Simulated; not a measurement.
**Al2O3: symmetry broken, then relaxed**

Aim: for Al2O3, relax the cell and break the symmetry and see whether a relaxation comes back.

Program: an electronic-structure code. Level of theory: DFT r2SCAN, scalar-relativistic, plane waves, PAW. These are calculated values, not measurements.

**1. The starting structure**

Symmetry: P-3m1, No. 164, trigonal system. Conventional cell: a = 3.017 Å, b = 3.017 Å, c = 7.575 Å, α = 90.00°, β = 90.00°, γ = 120.00°. Al (site symmetry 3m) has 4 O at 1.68 to 1.84 Å as nearest neighbours. Around O (site symmetry 3m) lie 3 Al at 1.84 Å. O (site symmetry -3m) is surrounded by 2 Al at 1.68 Å.

As a file:

```xyz
5
Lattice="3.0175 0.0000 0.0000 -1.5087 2.6132 0.0000 0.0000 0.0000 7.5746" Properties=species:S:1:pos:R:3 pbc="T T T"
Al    0.0000    0.0000    2.1054
Al    0.0000    0.0000    5.4693
O     0.0000    1.7421    1.5108
O     1.5087    0.8711    6.0638
O     0.0000    0.0000    3.7873
```

The structure comes from the Materials Project (structure only).

**2. Quick check of gap, pressure and forces**

Input file input.yaml:

```yaml
crystal:
  lattice:
    - [3.017482544, 0.0, 0.0]
    - [-1.508741272, 2.6132165386, 0.0]
    - [0.0, 0.0, 7.5746360022]
  atoms:
    - { symbol: Al, position: [0.0, 0.0, 0.277951] }
    - { symbol: Al, position: [0.0, 0.0, 0.722049] }
    - { symbol: O, position: [0.33333333, 0.66666667, 0.199454] }
    - { symbol: O, position: [0.66666667, 0.33333333, 0.800546] }
    - { symbol: O, position: [0.0, 0.0, 0.5] }
basis:
  ecutwfc: 500
kpoints:
  mp_grid: { grid: [6, 6, 4] }
hamiltonian:
  xc: r2scan
scf:
  occupations: { method: gaussian, width: 0.1 }
output:
  forces: true
  stress: true
  eigenvalues: true
```

Launch:

```console
$ dft run input.yaml --threads 1 --pin off --max-ram 2560MiB --backend cpu --events-out ev --progress --plain --runs-dir out
```

Standard output, shortened:

```text
[...]
SCF converged after 8 iterations
Free energy (F): -2793.825312 eV
[...]
E sigma→0 (E₀):  -2793.825312 eV
Fermi energy:    6.095787 eV
[...]
--- Forces (eV/Å), atoms counted from 1 ---
  atom   1  Al    -0.00000000    -0.00000000     0.17364467
  atom   2  Al     0.00000000     0.00000000    -0.17364467
  atom   3  O      0.00000000     0.00000000     0.39028896
  atom   4  O     -0.00000000    -0.00000000    -0.39028896
  atom   5  O      0.00000000    -0.00000000     0.00000000
[...]
--- Stress (GPa, compression-positive) ---
       -5.207978       0.000000      -0.000000
        0.000000      -5.207978      -0.000000
       -0.000000       0.000000      -6.111049
  P = ⅓ Tr σ = -5.5090 GPa (-55.090 kbar)
--- Band table (eV; the first three rows and the last of 24) ---
  k-point 0: bands = ["-16.0188", "-15.8365", "-13.2346", "-1.2897", "0.0277", "0.7922", "0.7922", "0.8072", "0.8072", "2.1913", "4.6142", "4.6142", "7.5706", "9.6626", "12.7100", "16.1017"]
[...]
```

It took 3.5 s on 1 thread of Arm Neoverse V2, shared host; peak memory 0.45 GiB.

From the probe: pressure -5.5 GPa, largest force 0.39 eV/Å, gap on this mesh 2.96 eV. The gap decides the next run's mesh: 12×12×4 points and a smearing of 0.02 eV.

[end of part 1 of 4]
